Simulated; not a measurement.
# GaIr: response to strain

Aim: deform GaIr (zz strain of -1 %) and compute stress, forces and field gradients with LAPW, PAW and all-electron datasets made for the crystal.

Method: DFT PBEsol, scalar-relativistic.

## Step 1: Starting point

The structure is cubic, space group Pm-3m (No. 221). Conventional cell: a = 3.004 Å, b = 3.004 Å, c = 3.004 Å, α = 90.00°, β = 90.00°, γ = 90.00°. Around Ga (site symmetry m-3m) lie 8 Ir at 2.60 Å. Ir (site symmetry m-3m) has 8 Ga at 2.60 Å as nearest neighbours.

As a file:

```cif
data_structure
_symmetry_space_group_name_H-M 'P 1'
_symmetry_Int_Tables_number 1
_cell_length_a 3.0040
_cell_length_b 3.0040
_cell_length_c 3.0040
_cell_angle_alpha 90.000
_cell_angle_beta 90.000
_cell_angle_gamma 90.000
_cell_volume 27.11
loop_
_atom_site_label
_atom_site_type_symbol
_atom_site_fract_x
_atom_site_fract_y
_atom_site_fract_z
_atom_site_occupancy
Ga1 Ga 0.00000 0.00000 0.00000 1
Ir1 Ir 0.50000 0.50000 0.50000 1
```

Atoms are numbered in the order of the input: Ga1, Ir2.

## Step 2: After the deformation

Space group Pm-3m before, P4/mmm after.

## Step 3: LAPW, all electrons

Input file input.yaml:

```yaml
crystal:
  lattice:
    - [3.004, 0.0, 0.0]
    - [0.0, 3.004, 0.0]
    - [0.0, 0.0, 2.97396]
  atoms:
    - { symbol: Ga, position: [0.0, 0.0, 0.0] }
    - { symbol: Ir, position: [0.5, 0.5, 0.5] }
kpoints:
  mp_grid: { grid: [12, 12, 12] }
  band_path:
    path:
      - [0.0, 0.0, 0.0]
      - [0.0, 0.5, 0.0]
      - [0.5, 0.5, 0.0]
      - [0.0, 0.0, 0.0]
      - [0.0, 0.0, 0.5]
      - [0.0, 0.5, 0.5]
      - [0.5, 0.5, 0.5]
      - [0.0, 0.0, 0.5]
      - [0.0, 0.5, 0.0]
    npoints: 5
scf:
  occupations: { method: fermi_dirac, width: 0.05 }
hamiltonian:
  xc: pbesol
  pseudopotentials: { kind: all_electron, lapw: { basis_error: 0.00025 } }
output:
  forces: true
  stress: true
  eigenvalues: true
```

The run is started by

```console
$ dft run input.yaml --threads 1 --pin off --max-ram 3072MiB --backend cpu --events-out ev --progress --plain --runs-dir out
```

Standard output (excerpt; [...] marks lines left out):

```text
LAPW: plane waves up to 9.517 Å⁻¹, error target 2.5e-4 eV per atom; small_component_spin mean_spin; Ga in spheres of 1.265 Å, 21 of its electrons in bands, Dirac shells []; Ir in spheres of 1.328 Å, 47 of its electrons in bands, Dirac shells []
[...]
Pseudopotentials: kind: all_electron
Pseudopotential: Ga, LAPW, valence charge 21, Koelling and Harmon's equation, gaussian nucleus
Pseudopotential: Ir, LAPW, valence charge 47, Koelling and Harmon's equation, gaussian nucleus
Functional definition: PBEsol
[...]
Crystal: 2 atoms, lattice volume = 26.837 Å³
Basis set: ecut = 345.07026888435325 eV, 389 PW (Γ), exchange–correlation at level 2
Bands: 41, of which v1, the nominal top of the filled ones, is band 34 counted from 1 (33 counted from 0)
Symmetry: 16 space group operations
Space group: P4/mmm (ITA 123), of the structure as read, at distance tolerance 3.0e-5 Å
k-points: 196 of 1728
[...]
SCF iter   1: F=—  HF=-537750.823800 eV  |F-HF|=—  |Δ(HF+E_count)|=         —  Δρ=2.98e-2  dr2=3.45e-1  ethr=5.07e-4  ⟨swp⟩=2.6  Hψ=49353  notcnv=0
[...]
the basis was enlarged: its passes take 917.0 KiB over the memory plan, 1 of 1 planned eigensolver slots
[...]
SCF iter  10: F=-537750.555117 eV  HF=-537750.555117 eV  |F-HF|=3.42e-8  |Δ(HF+E_count)|=   2.95e-8  Δρ=1.30e-5  dr2=4.95e-8  ethr=3.77e-10  ⟨swp⟩=2.0  Hψ=23212  notcnv=0
[...]
NSCF: frozen V_eff on 41 k-points
SCF converged after 10 iterations
Free energy (F): -537750.555117 eV
[...]
E sigma→0 (E₀):  -537750.552430 eV
Entropy (-TS):   -0.005373 eV (-2.687 meV/atom)
Fermi energy:    25.970683 eV
[...]
--- Forces (eV/Å), atoms counted from 1 ---
  atom   1  Ga     0.00000000     0.00000000     0.00000000
  atom   2  Ir     0.00000000    -0.00000000    -0.00000000
[...]
--- Stress (GPa, compression-positive) ---
        6.255687      -0.000000      -0.000000
       -0.000000       6.255687      -0.000000
       -0.000000      -0.000000       7.746407
  P = ⅓ Tr σ = 6.7526 GPa (67.526 kbar)
--- Band table (eV; the first three rows and the last of 196) ---
[...]
```

Run time: 91 s. Hardware: 1 thread of Arm Neoverse V2, shared host; peak memory 1 GiB.

Result: pressure 6.75 GPa; no gap.

## Step 4: Frozen-core PAW

Input file input.yaml:

```yaml
crystal:
  lattice:
    - [3.004, 0.0, 0.0]
    - [0.0, 3.004, 0.0]
    - [0.0, 0.0, 2.97396]
  atoms:
    - { symbol: Ga, position: [0.0, 0.0, 0.0] }
    - { symbol: Ir, position: [0.5, 0.5, 0.5] }
kpoints:
  mp_grid: { grid: [12, 12, 12] }
scf:
  occupations: { method: fermi_dirac, width: 0.05 }
hamiltonian:
  xc: pbesol
  pseudopotentials: { kind: paw }
output:
  forces: true
  stress: true
  eigenvalues: true
  efg: { contact_densities: true }
  write_density: true
  write_potential: true
  elf: true
  volumetric_format: npy
```

The run is started by

```console
$ dft run input.yaml --threads 1 --pin off --max-ram 3072MiB --backend cpu --events-out ev --progress --plain --runs-dir out
```

Standard output (excerpt; [...] marks lines left out):

```text
Ir: output.efg is read without spin–orbit coupling, which moves field gradients at and beside such atoms by some per cent and up to a factor of two; PAW files take it under magnetization.noncollinear and magnetization.spin_orbit
[...]
Pseudopotentials: kind: paw
Pseudopotential: Ga, paw, valence charge 13, recommended cutoff 420 eV (normal)
Pseudopotential: Ir, paw, valence charge 17, recommended cutoff 420 eV (normal)
Functional definition: PBEsol
[...]
Crystal: 2 atoms, lattice volume = 26.837 Å³
Basis set: ecut = 420 eV, 505 PW (Γ), exchange–correlation on 48×48×40 points (8 copies of the dense FFT grid, shifted against one another)
Bands: 19, of which v1, the nominal top of the filled ones, is band 15 counted from 1 (14 counted from 0)
Symmetry: 16 space group operations
Space group: P4/mmm (ITA 123), of the structure as read, at distance tolerance 3.0e-5 Å
k-points: 196 of 1728
[...]
  atom   1  Ga    -0.00000000     0.00000000     0.00000000
  atom   2  Ir     0.00000000    -0.00000000    -0.00000000
[...]
--- Stress (GPa, compression-positive) ---
        6.204729      -0.000000      -0.000000
       -0.000000       6.204729      -0.000000
       -0.000000      -0.000000       7.695946
  P = ⅓ Tr σ = 6.7018 GPa (67.018 kbar)
--- PAW observables at the nuclei: V_zz in 10²¹ V/m², potentials from the cell's mean, atoms counted from 1 ---
  atom   1  Ga V_zz =    +0.159279   η = 0.0000   by run symmetry: allowed
            electrostatic potential = -4146.785070 V   contact ρ = 187037.804035 e/Å³
  atom   2  Ir V_zz =    -2.353697   η = 0.0000   by run symmetry: allowed
            electrostatic potential = -15792.592027 V   contact ρ = 11151981.815674 e/Å³
--- Band table (eV; the first three rows and the last of 196) ---
  k-point 0: bands = ["-71.3650", "-28.2189", "-28.2189", "-28.2048", "5.5698", "5.5789", "5.8493", "5.8540", "5.8540", "8.0538", "15.8629", "15.8829", "19.6944", "19.7607", "19.7607", "24.9147", "24.9147", "25.2260", "30.8190"]
[...]
```

It took 7.2 s on 1 thread of Arm Neoverse V2, shared host; peak memory 0.44 GiB.

Read from it: pressure 6.70 GPa; no gap; Vzz Ga1 0.16 (η = 0.00), Ir2 -2.35 (η = 0.00) (10²¹ V/m²).

Density in a lattice plane of the grid's cell (edges 3.00 and 2.97 Å, at 0.000 of the third edge), which holds Ga.

Ten even steps from '0' (0.18 e/Å³) to '9' (52.53 e/Å³):
```
753100000000000000000135
432100000000000000000123
110000000000000000000001
000000000000000000000000
000000000000000000000000
000000000000000000000000
000000000000000000000000
000000000000000000000000
000000000000000000000000
000000000000000000000000
000000000000000000000000
000000000000000000000000
000000000000000000000000
000000000000000000000000
000000000000000000000000
000000000000000000000000
110000000000000000000001
432100000000000000000123
753100000000000000000135
975210000000000000001257
```
Columns run along the first of these edges and rows up along the second, over one cell in 24 and 20 even steps from the bottom left corner. Atoms in the plane (fractional): Ga at (0.00, 0.00).

ELF in the same plane.

Ten even steps from '0' (0.03) to '9' (0.43):
```
210013445555555554431001
000123555555555555532100
011234555666566655543211
223455556666666665555432
444555667777677776655544
445556677777777777665554
445566778777777787766554
555567777888888877776555
555566777788888777766555
555566777788888777766555
555566777788888777766555
555567777888888877776555
445566778777777787766554
445556677777777777665554
444555667777677776655544
223455556666666665555432
011234555666566655543211
000123555555555555532100
210013445555555554431001
930013444455455444431003
```
Columns run along the first of these edges and rows up along the second, over one cell in 24 and 20 even steps from the bottom left corner. Atoms in the plane (fractional): Ga at (0.00, 0.00).

Both are smooth fields of the valence electrons: close to the nuclei they are not physical.

## Step 5: Datasets made for this crystal

input.yaml: that of step 4 with these lines changed.

```diff
@@ -14,3 +14,3 @@
   xc: pbesol
-  pseudopotentials: { kind: paw }
+  pseudopotentials: { kind: all_electron, datasets: crystal }
 output:
@@ -20,5 +20 @@
   efg: { contact_densities: true }
-  write_density: true
-  write_potential: true
-  elf: true
-  volumetric_format: npy
```

The run is started by

```console
$ dft run input.yaml --threads 1 --pin off --max-ram 3072MiB --backend cpu --events-out ev --progress --plain --runs-dir out
```

Standard output (excerpt; [...] marks lines left out):

```text
[...]
band count auto-derived: 24 (N_el = 38.0; filled up to band 19; 23 by the electrons, moments and atoms)
Ir: output.efg is read without spin–orbit coupling, which moves field gradients at and beside such atoms by some per cent and up to a factor of two; PAW files take it under magnetization.noncollinear and magnetization.spin_orbit
[...]
Pseudopotentials: kind: all_electron
Pseudopotential: Ga, paw, valence charge 21, recommended cutoff 320 eV (normal), Koelling and Harmon's equation, gaussian nucleus
Pseudopotential: Ir, paw, valence charge 31, recommended cutoff 320 eV (normal), Koelling and Harmon's equation, gaussian nucleus
Functional definition: PBEsol
[...]
Crystal: 2 atoms, lattice volume = 26.837 Å³
Basis set: ecut = 320 eV, 365 PW (Γ), exchange–correlation on 36×36×36 points (8 copies of the dense FFT grid, shifted against one another)
[...]
--- Forces (eV/Å), atoms counted from 1 ---
  atom   1  Ga    -0.00000000     0.00000000     0.00000000
  atom   2  Ir    -0.00000000    -0.00000000    -0.00000000
[...]
--- Stress (GPa, compression-positive) ---
        6.258107      -0.000000      -0.000000
       -0.000000       6.258107      -0.000000
       -0.000000      -0.000000       7.749168
  P = ⅓ Tr σ = 6.7551 GPa (67.551 kbar)
  It holds what live shells' own plane waves past their cutoff add
--- PAW observables at the nuclei: V_zz in 10²¹ V/m², potentials from the cell's mean, atoms counted from 1 ---
  atom   1  Ga V_zz =    +0.155336   η = 0.0000   by run symmetry: allowed
            electrostatic potential = -4145.070778 V   contact ρ = 187105.805965 e/Å³
  atom   2  Ir V_zz =    -2.324687   η = 0.0000   by run symmetry: allowed
            electrostatic potential = -15789.574450 V   contact ρ = 11145616.104352 e/Å³
--- Band table (eV; the first three rows and the last of 196) ---
[... band rows left out ...]
[...]
```

Run time: 45 s. Hardware: 1 thread of Arm Neoverse V2, shared host; peak memory 1.2 GiB.

This run gives: pressure 6.76 GPa; no gap; Vzz Ga1 0.16 (η = 0.00), Ir2 -2.32 (η = 0.00) (10²¹ V/m²).

## Step 6: Side by side

Stress (GPa, compression positive):

```tsv
method	xx	yy	zz	yz	xz	xy
LAPW	6.26	6.26	7.75	0.00	0.00	0.00
PAW	6.20	6.20	7.70	0.00	0.00	0.00
crystal datasets	6.26	6.26	7.75	0.00	0.00	0.00
```

```
          method  pressure (GPa)  Vzz Ga1 (10²¹ V/m²)  Vzz Ir2 (10²¹ V/m²)  SCF cycles, all passes
            LAPW            6.75                    –                    –                      10
             PAW            6.70                 0.16                -2.35                       6
crystal datasets            6.76                 0.16                -2.32                      10
```

## Step 7: Outcome

```
                                 quantity                                           value
                                 pressure  LAPW 6.75, PAW 6.70, crystal datasets 6.76 GPa
largest shear or deviatoric stress (LAPW)                                        0.99 GPa
```

In words: The largest part of the stress beyond the pressure is 0.99 GPa in size, in the zz component; the atoms are carried along and not relaxed. No run of the undeformed cell stands beside it, so the pressure holds what the given cell had before the change. PAW: stress within 0.05 GPa of LAPW. Crystal datasets: stress within 0.01 GPa of LAPW. Spin-orbit coupling is left out, though the cell holds Ir; in elements this heavy it can shift bands and gaps by tenths of an eV.
